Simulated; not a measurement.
# GeNH₂+ (triplet): one geometry, many settings

Aim: run GeNH₂+ (triplet) at one geometry under a spread of methods and options, and see what each costs and gives.

The runs use an electronic-structure code, Gaussian basis; the settings change from run to run.

20 further runs of the same task are left out: 7 that didn't finish, 13 set aside as unsound or not needed.

### Step 1. The system

The geometry is a PBE0/def2-TZVP stationary point (not a proven minimum) of the parent state, kept for this charge and spin. No spin-orbit coupling is included. The filled d shell of Ge may be among the frozen orbitals whatever the setting's name suggests; the logs give the count.

4 atoms, charge 1, spin multiplicity 3.

Atoms are counted from 1 here; the program's logs count them from 0.

Bond lengths: Ge1–N2 1.732 Å, Ge1–H3 1.532 Å, Ge1–H4 1.532 Å. Angles: N2–Ge1–H3 122.5°, N2–Ge1–H4 122.5°, H3–Ge1–H4 115.0°.

As a file:

```csv
atom,x (Å),y (Å),z (Å)
Ge1,0.00000,0.00000,0.25491
N2,0.00000,0.00000,-1.47709
H3,0.00000,1.29251,1.07786
H4,0.00000,-1.29251,1.07786
```

### Step 2. MRCISD+Q(relaxed)(4,4)/STO-3G

Contents of in.yaml:

```yaml
crystal:
  periodic: [false, false, false]
  atoms:
    - {symbol: Ge, position_ang: [0.000000, 0.000000, 0.254906]}
    - {symbol: N, position_ang: [0.000000, 0.000000, -1.477093]}
    - {symbol: H, position_ang: [0.000000, 1.292510, 1.077857]}
    - {symbol: H, position_ang: [0.000000, -1.292509, 1.077857]}
basis:
  gaussian: {orbitals: STO-3G, point_charges: [{charge: 1.00, position_ang: [4.379, -0.762, -0.962]}]}
total_charge: 1
magnetization: {spin_polarized: false, initial_magnetization: 2}
correlation: {method: fic_mrcisd_q_relaxed, electrons: all, active_space: {window: {electrons: 4, orbitals: 4}}}
```

On the command line:

```
$ dft run in.yaml --threads 1 --pin off --events-out ev --progress --plain --max-ram 2393MiB
```

Standard output, cut to the lines that bear on the results:

```text
Functional definition: HF
  name "HF"
  cite "Fock, Z. Phys. 61, 126 (1930) doi:10.1007/BF01340294"
  parent pbe
[...]
272 factors; integrals over basis functions are off by at most 4.8e-5 eV
[...]
mean field -57313.89444988 eV, -2106.2467722803 hartree, gradient 2.5e-6 eV, S^2 2.000000; 5 other end points of the search recorded, 0 dependent functions left out
reference -57313.89444988 eV, -2106.2467722803 hartree; 21, 19 occupied and 4, 6 virtual orbitals, 272 factors
state -57314.32599014 eV, -2106.2626310923 hartree
contracted CI cycle   1: correlation 0.00000000 eV, 0.0000000000 hartree, residual 7.83e0 eV
contracted CI cycle   2: correlation -1.43374874 eV, -0.0526892944 hartree, residual 2.52e0 eV
contracted CI cycle   3: correlation -1.55193721 eV, -0.0570326405 hartree, residual 7.49e-1 eV
contracted CI cycle   4: correlation -1.56461432 eV, -0.0574985156 hartree, residual 3.23e-1 eV
contracted CI cycle   5: correlation -1.56709747 eV, -0.0575897699 hartree, residual 1.24e-1 eV
contracted CI cycle   6: correlation -1.56742353 eV, -0.0576017523 hartree, residual 4.89e-2 eV
contracted CI cycle   7: correlation -1.56746896 eV, -0.0576034218 hartree, residual 1.67e-2 eV
contracted CI cycle   8: correlation -1.56747577 eV, -0.0576036720 hartree, residual 7.93e-3 eV
contracted CI cycle   9: correlation -1.56747703 eV, -0.0576037183 hartree, residual 3.04e-3 eV
state -57314.32599014 eV, -2106.2626310923 hartree; corrected -57315.98575156 eV, -2106.3236261994 hartree
Total energy: -57315.98575156 eV, -2106.3236261994 hartree
```

Wall time 0.75 s (1 thread of Arm Neoverse V2, shared host).

From the report: 36 determinants; active occupations 1.97, 1.00, 1.00, 0.03.

### Step 3. MP2 on UHF/def2-mTZVP

Contents of in.yaml:

```yaml
crystal:
  periodic: [false, false, false]
  atoms:
    - {symbol: Ge, position_ang: [0.000000, 0.000000, 0.254906]}
    - {symbol: N, position_ang: [0.000000, 0.000000, -1.477093]}
    - {symbol: H, position_ang: [0.000000, 1.292510, 1.077857]}
    - {symbol: H, position_ang: [0.000000, -1.292509, 1.077857]}
basis:
  gaussian: {orbitals: def2-mTZVP}
total_charge: 1
magnetization: {spin_polarized: true, initial_magnetization: 2}
correlation: {method: mp2, electrons: valence}
```

Same command.

Standard output, cut to the lines that bear on the results:

```text
Functional definition: HF
  name "HF"
  cite "Fock, Z. Phys. 61, 126 (1930) doi:10.1007/BF01340294"
  parent pbe
[...]
566 factors; integrals over basis functions are off by at most 1.2e-3 eV
[...]
mean field -57976.44927812 eV, -2130.5952131221 hartree, gradient 8.9e-7 eV, S^2 2.012817; 7 other end points of the search recorded, 0 dependent functions left out
10 core orbitals not correlated: weight in the atoms' cores, before any rotation towards them, 1.000 or more for the frozen orbitals, at most 0.000 for the correlated occupied ones
reference -57976.44927812 eV, -2130.5952131221 hartree; 11, 9 occupied and 40, 42 virtual orbitals, 566 factors
second order -7.78826741 eV of doubles, -0.00000000 eV of singles
Total energy: -57984.23754553 eV, -2130.8814266702 hartree
```

Wall time 2.2 s (1 thread of Arm Neoverse V2, shared host).

From the report: ⟨S²⟩ of the determinant 2.013 (pure triplet: 2.00).

### Step 4. MP2 on UHF/cc-pVDZ

Changes to in.yaml since step 3:

```diff
@@ -8,5 +8,6 @@
 basis:
-  gaussian: {orbitals: def2-mTZVP}
+  gaussian: {orbitals: cc-pVDZ}
 total_charge: 1
 magnetization: {spin_polarized: true, initial_magnetization: 2}
-correlation: {method: mp2, electrons: valence}
+correlation: {method: mp2, electrons: all}
+output: {forces: true}
```

Launched as before.

Standard output, cut to the lines that bear on the results:

```text
Functional definition: HF
  name "HF"
  cite "Fock, Z. Phys. 61, 126 (1930) doi:10.1007/BF01340294"
  parent pbe
[...]
549 factors; integrals over basis functions are off by at most 1.1e-3 eV
[...]
mean field -57975.31203271 eV, -2130.5534201242 hartree, gradient 4.0e-6 eV, S^2 2.011660; 7 other end points of the search recorded, 0 dependent functions left out
reference -57975.31203271 eV, -2130.5534201242 hartree; 21, 19 occupied and 30, 32 virtual orbitals, 549 factors
second order -5.38491496 eV of doubles, -0.00000000 eV of singles
[...]
Total energy: -57980.69694767 eV, -2130.7513120990 hartree
Atom 0 at     0.000000     0.000000     0.254906 Å, force     0.000000    -0.000000     5.049732 eV/Å
Atom 1 at     0.000000     0.000000    -1.477093 Å, force    -0.000000     0.000000    -4.328194 eV/Å
Atom 2 at     0.000000     1.292510     1.077857 Å, force    -0.000000    -0.050772    -0.360769 eV/Å
Atom 3 at     0.000000    -1.292509     1.077857 Å, force    -0.000000     0.050772    -0.360769 eV/Å
Dipole moment:     0.000000    -0.000000     0.415271 e Å
```

Wall time 2.6 s (1 thread of Arm Neoverse V2, shared host).

From the report: ⟨S²⟩ of the determinant 2.012 (pure triplet: 2.00).

### Step 5. HF/cc-pVDZ

Changes to in.yaml since step 4:

```diff
@@ -10,4 +10,5 @@
 total_charge: 1
-magnetization: {spin_polarized: true, initial_magnetization: 2}
-correlation: {method: mp2, electrons: all}
-output: {forces: true}
+magnetization: {spin_polarized: false, initial_magnetization: 2}
+hamiltonian: {xc: hf}
+scf: {lower_state_search: off}
+output: {forces: true, orbitals: {seedname: orbitals}}
```

The command is unchanged.

Standard output, cut to the lines that bear on the results:

```text
Functional definition: HF
  name "HF"
  cite "Fock, Z. Phys. 61, 126 (1930) doi:10.1007/BF01340294"
  parent pbe
[...]
549 factors; integrals over basis functions are off by at most 1.1e-3 eV
[...]
mean field -57975.15762269 eV, -2130.5477456606 hartree, gradient 3.1e-6 eV, S^2 2.000000; 0 other end points of the search recorded, 0 dependent functions left out
[...]
reference -57975.15762269 eV, -2130.5477456606 hartree; 21, 19 occupied and 30, 32 virtual orbitals, 549 factors
Total energy: -57975.15762269 eV, -2130.5477456606 hartree
Atom 0 at     0.000000     0.000000     0.254906 Å, force     0.000000    -0.000000     4.985309 eV/Å
Atom 1 at     0.000000     0.000000    -1.477093 Å, force    -0.000000     0.000000    -4.082348 eV/Å
Atom 2 at     0.000000     1.292510     1.077857 Å, force    -0.000000    -0.108036    -0.451480 eV/Å
Atom 3 at     0.000000    -1.292509     1.077857 Å, force    -0.000000     0.108036    -0.451480 eV/Å
Dipole moment:     0.000000     0.000000     0.459789 e Å
Checks for a lower state left out: stability, starts, cluster_reference, orbital_swaps, neighbouring_geometries, increment
```

It took 0.63 s on 1 thread of Arm Neoverse V2, shared host.

### Step 6. MP2 on UHF/cc-pVDZ

Changes to in.yaml since step 5:

```diff
@@ -10,5 +10,4 @@
 total_charge: 1
-magnetization: {spin_polarized: false, initial_magnetization: 2}
-hamiltonian: {xc: hf}
-scf: {lower_state_search: off}
-output: {forces: true, orbitals: {seedname: orbitals}}
+magnetization: {spin_polarized: true, initial_magnetization: 2}
+correlation: {method: mp2, electrons: outside_noble_gas}
+output: {forces: true}
```

Launched as before.

Standard output, cut to the lines that bear on the results:

```text
Functional definition: HF
  name "HF"
  cite "Fock, Z. Phys. 61, 126 (1930) doi:10.1007/BF01340294"
  parent pbe
[...]
549 factors; integrals over basis functions are off by at most 1.1e-3 eV
[...]
mean field -57975.31203271 eV, -2130.5534201242 hartree, gradient 4.0e-6 eV, S^2 2.011660; 7 other end points of the search recorded, 0 dependent functions left out
15 core orbitals not correlated: weight in the atoms' cores, before any rotation towards them, 0.997 or more for the frozen orbitals, at most 0.005 for the correlated occupied ones
reference -57975.31203271 eV, -2130.5534201242 hartree; 6, 4 occupied and 30, 32 virtual orbitals, 549 factors
second order -4.53778278 eV of doubles, -0.00000000 eV of singles
[...]
Total energy: -57979.84981549 eV, -2130.7201805657 hartree
Atom 0 at     0.000000     0.000000     0.254906 Å, force     0.000000    -0.000000     5.128092 eV/Å
Atom 1 at     0.000000     0.000000    -1.477093 Å, force    -0.000000     0.000000    -4.500569 eV/Å
Atom 2 at     0.000000     1.292510     1.077857 Å, force    -0.000000     0.028731    -0.313762 eV/Å
Atom 3 at     0.000000    -1.292509     1.077857 Å, force    -0.000000    -0.028731    -0.313762 eV/Å
Dipole moment:     0.000000    -0.000000     0.416161 e Å
```

It took 2.3 s on 1 thread of Arm Neoverse V2, shared host.

From the report: ⟨S²⟩ of the determinant 2.012 (pure triplet: 2.00).

### Step 7. HF/cc-pVDZ

Changes to in.yaml since step 6:

```diff
@@ -10,4 +10,5 @@
 total_charge: 1
-magnetization: {spin_polarized: true, initial_magnetization: 2}
-correlation: {method: mp2, electrons: outside_noble_gas}
-output: {forces: true}
+magnetization: {spin_polarized: false, initial_magnetization: 2}
+hamiltonian: {xc: hf}
+accuracy: high
+output: {orbitals: {seedname: orbitals}}
```

Launched as before.

Standard output:

```text
Functional definition: HF
  name "HF"
  cite "Fock, Z. Phys. 61, 126 (1930) doi:10.1007/BF01340294"
  parent pbe
  exchange = exact_x
  correlation = 0
1079 factors; integrals over basis functions are off by at most 4.6e-9 eV
mean field evaluation 1: about -57967.8965 eV, gradient 3.6e1 eV
mean field evaluation 2: about -57967.9049 eV, gradient 3.6e1 eV
mean field evaluation 4: about -57974.3500 eV, gradient 5.7e0 eV
mean field evaluation 8: about -57975.1578 eV, gradient 2.1e-1 eV
mean field evaluation 16: about -57936.4202 eV, gradient 4.0e1 eV
mean field evaluation 32: about -57973.8386 eV, gradient 5.9e-1 eV
mean field -57975.15785536 eV, -2130.5477542113 hartree, gradient 2.3e-8 eV, S^2 2.000000; 0 other end points of the search recorded, 0 dependent functions left out
reference -57975.15785536 eV, -2130.5477542113 hartree; 21, 19 occupied and 30, 32 virtual orbitals, 1079 factors
Total energy: -57975.15785536 eV, -2130.5477542113 hartree
```

Wall time 1.4 s (1 thread of Arm Neoverse V2, shared host).

### Step 8. BCCD(T) on ROHF/cc-pVDZ

Changes to in.yaml since step 7:

```diff
@@ -11,4 +11,3 @@
 magnetization: {spin_polarized: false, initial_magnetization: 2}
-hamiltonian: {xc: hf}
-accuracy: high
-output: {orbitals: {seedname: orbitals}}
+correlation: {method: bccd_t, electrons: outside_noble_gas}
+scf: {lower_state_search: off}
```

Launched as before.

Standard output, cut to the lines that bear on the results:

```text
Functional definition: HF
  name "HF"
  cite "Fock, Z. Phys. 61, 126 (1930) doi:10.1007/BF01340294"
  parent pbe
[...]
549 factors; integrals over basis functions are off by at most 1.1e-3 eV
[...]
mean field -57975.15762269 eV, -2130.5477456606 hartree, gradient 3.1e-6 eV, S^2 2.000000; 0 other end points of the search recorded, 0 dependent functions left out
15 core orbitals not correlated: weight in the atoms' cores, before any rotation towards them, 0.997 or more for the frozen orbitals, at most 0.005 for the correlated occupied ones
reference -57975.15762269 eV, -2130.5477456606 hartree; 6, 4 occupied and 30, 32 virtual orbitals, 549 factors
second order -4.59997774 eV of doubles, -0.09760654 eV of singles
cycle   1  -5.38515750 eV  change   -6.9e-1 eV  update   6.5e-2
[...]
cycle  11  -5.63722063 eV  change   -4.6e-7 eV  update   9.6e-6
perturbative correction -0.13489033 eV, -0.0049571280 hartree
Total energy: -57980.92973365 eV, -2130.7598668257 hartree
Checks for a lower state left out: stability, starts, cluster_reference, orbital_swaps, neighbouring_geometries, increment
```

Run time: 1 s. Hardware: 1 thread of Arm Neoverse V2, shared host.

From the report: correlation -5.7721 eV; largest double amplitude 0.04.

### Step 9. CCSD(T) on ROHF/cc-pVDZ

Changes to in.yaml since step 8:

```diff
@@ -11,3 +11,2 @@
 magnetization: {spin_polarized: false, initial_magnetization: 2}
-correlation: {method: bccd_t, electrons: outside_noble_gas}
-scf: {lower_state_search: off}
+correlation: {method: ccsd_t, electrons: valence}
```

Launched as before.

Standard output, cut to the lines that bear on the results:

```text
Functional definition: HF
  name "HF"
  cite "Fock, Z. Phys. 61, 126 (1930) doi:10.1007/BF01340294"
  parent pbe
[...]
549 factors; integrals over basis functions are off by at most 1.1e-3 eV
[...]
mean field -57975.15762269 eV, -2130.5477456606 hartree, gradient 3.1e-6 eV, S^2 2.000000; 6 other end points of the search recorded, 0 dependent functions left out
[...]
determinant -57975.15762269 eV, -2130.5477456606 hartree, with singles and doubles -57981.31721137 eV, -2130.7741063696 hartree
determinant -57973.83558145 eV, -2130.4991615412 hartree, with singles and doubles -57980.31863612 eV, -2130.7374094061 hartree
determinant -57972.95216114 eV, -2130.4666964435 hartree, with singles and doubles -57979.08055210 eV, -2130.6919106573 hartree
10 core orbitals not correlated: weight in the atoms' cores, before any rotation towards them, 1.000 or more for the frozen orbitals, at most 0.000 for the correlated occupied ones
reference -57975.15762269 eV, -2130.5477456606 hartree; 11, 9 occupied and 30, 32 virtual orbitals, 549 factors
second order -5.11403903 eV of doubles, -0.09797978 eV of singles
cycle   1  -6.15978193 eV  change   -1.9e-4 eV  update   1.1e-3
[...]
cycle   7  -6.16056185 eV  change    8.9e-6 eV  update   4.4e-6
perturbative correction -0.15512800 eV, -0.0057008489 hartree
Total energy: -57981.47331254 eV, -2130.7798429818 hartree
```

It took 5.5 s on 1 thread of Arm Neoverse V2, shared host.

From the report: correlation -6.3157 eV; T1 0.017; largest double amplitude 0.04.

### Step 10. HF/cc-pVDZ

Changes to in.yaml since step 9:

```diff
@@ -11,2 +11,3 @@
 magnetization: {spin_polarized: false, initial_magnetization: 2}
-correlation: {method: ccsd_t, electrons: valence}
+hamiltonian: {xc: hf, pseudopotentials: {relativity: none}}
+output: {forces: true, orbitals: {seedname: orbitals}}
```

The command is unchanged.

Standard output, cut to the lines that bear on the results:

```text
Functional definition: HF
  name "HF"
  cite "Fock, Z. Phys. 61, 126 (1930) doi:10.1007/BF01340294"
  parent pbe
[...]
549 factors; integrals over basis functions are off by at most 1.1e-3 eV
[...]
mean field -57975.15762269 eV, -2130.5477456606 hartree, gradient 7.6e-6 eV, S^2 2.000000; 0 other end points of the search recorded, 0 dependent functions left out
[...]
reference -57975.15762269 eV, -2130.5477456606 hartree; 21, 19 occupied and 30, 32 virtual orbitals, 549 factors
Total energy: -57975.15762269 eV, -2130.5477456606 hartree
Atom 0 at     0.000000     0.000000     0.254906 Å, force     0.000000    -0.000000     4.985310 eV/Å
Atom 1 at     0.000000     0.000000    -1.477093 Å, force    -0.000000     0.000000    -4.082349 eV/Å
Atom 2 at     0.000000     1.292510     1.077857 Å, force    -0.000000    -0.108036    -0.451480 eV/Å
Atom 3 at     0.000000    -1.292509     1.077857 Å, force    -0.000000     0.108036    -0.451480 eV/Å
Dipole moment:     0.000000     0.000000     0.459789 e Å
```

Wall time 0.96 s (1 thread of Arm Neoverse V2, shared host).

### Step 11. The runs in one table

Where basis and cores are those of an earlier UCCSDT(Q)/cc-pVDZ run (-57980.9693 eV), and the state is the same kind, the miss against it is given.

```csv
level,correlated,functions,energy (eV),from UCCSDT(Q) (meV),time
"MRCISD+Q(relaxed)(4,4)/STO-3G (beside a point charge)",all,25,-57315.9858,,0.75 s
MP2 on UHF/def2-mTZVP,valence,61,-57984.2375,,2.2 s
MP2 on UHF/cc-pVDZ,all,51,-57980.6969,,2.6 s
HF/cc-pVDZ,,51,-57975.1576,5811.7,0.63 s
MP2 on UHF/cc-pVDZ,outside noble gas,51,-57979.8498,1119.5,2.3 s
HF/cc-pVDZ,,51,-57975.1579,5811.5,1.4 s
BCCD(T) on ROHF/cc-pVDZ,outside noble gas,51,-57980.9297,39.6,1 s
CCSD(T) on ROHF/cc-pVDZ,valence,51,-57981.4733,,5.5 s
HF/cc-pVDZ,,51,-57975.1576,,0.96 s
```

### Step 12. Outcome

| quantity | value |
| --- | --- |
| runs | 9 |
| quickest | HF/cc-pVDZ, 0.63 s |
| slowest | CCSD(T) on ROHF/cc-pVDZ, 5.5 s |

**Reading.** Total energies in different bases, with other cores or another treatment of relativity can't be set against each other. CCSD(T) on ROHF/cc-pVDZ took 9 times as long as HF/cc-pVDZ; the jobs differ in more than the method. Among the correlated runs with a miss given, it spans +40 to +1120 meV. Hartree-Fock, CASSCF and CASCI lack dynamic correlation by design.
